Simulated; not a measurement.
**Pd in [Kr] 4d10: an all-electron calculation**

Wanted: eigenvalues, radial structure and energy terms of neutral palladium.

Program: a radial shooting solver on a logarithmic mesh, Libxc functionals. Level of theory: scalar-relativistic Kohn-Sham, LDA (Slater exchange, Perdew-Wang correlation), spin-unpolarised, spherical densities, finite nucleus. These are calculated values, not measurements, unless marked.

## (1) The system

```
element            : palladium (Z = 46)
charge             : 0
electrons          : 46
configuration      : [Kr] 4d10
nuclear rms radius : 4.5318 fm
```

Outer shells as boxes (Hund's rule):

Pd
```
[Kr] core
4d [↑↓][↑↓][↑↓][↑↓][↑↓]
```

## (2) Self-consistent calculation

Input:

```text
Z 46
configuration [Kr] 4d10 5s0 5p0
relativity scalar-relativistic
functional lda,pw
spin unpolarised
nucleus finite rms 4.5318 fm
c 137.035999084
```

Q: Predict the outcome of this run.

**Answer**, as computed:

```
                        quantity                value
                    total energy  -5041.03629 hartree
exchange-correlation share of it               2.76 %
                            −T/E               1.0369
          highest occupied level        4d, -4.309 eV
    most extended occupied level  4d, <r> = 1.59 bohr
 radius at density 0.001 e/bohr³            4.08 bohr
    maxima of the radial density                    4
         ionisation energy, NIST      8.337 (exp.) eV
```

4 principal shells are occupied and 4 maxima appear in the radial density. Relativity lifts −T/E to 1.037. The top level binds by 4.309 eV, 52 % of the NIST ionisation energy of 8.337 eV; the potential of a semilocal functional falls off too fast, so its top eigenvalue is too shallow. 

**Sources of the measured values.**

NIST reports: ionisation energy of Pd 8.33684 eV.

Cost: the run behind this took 0.12 s of wall time on one thread (processor not recorded).
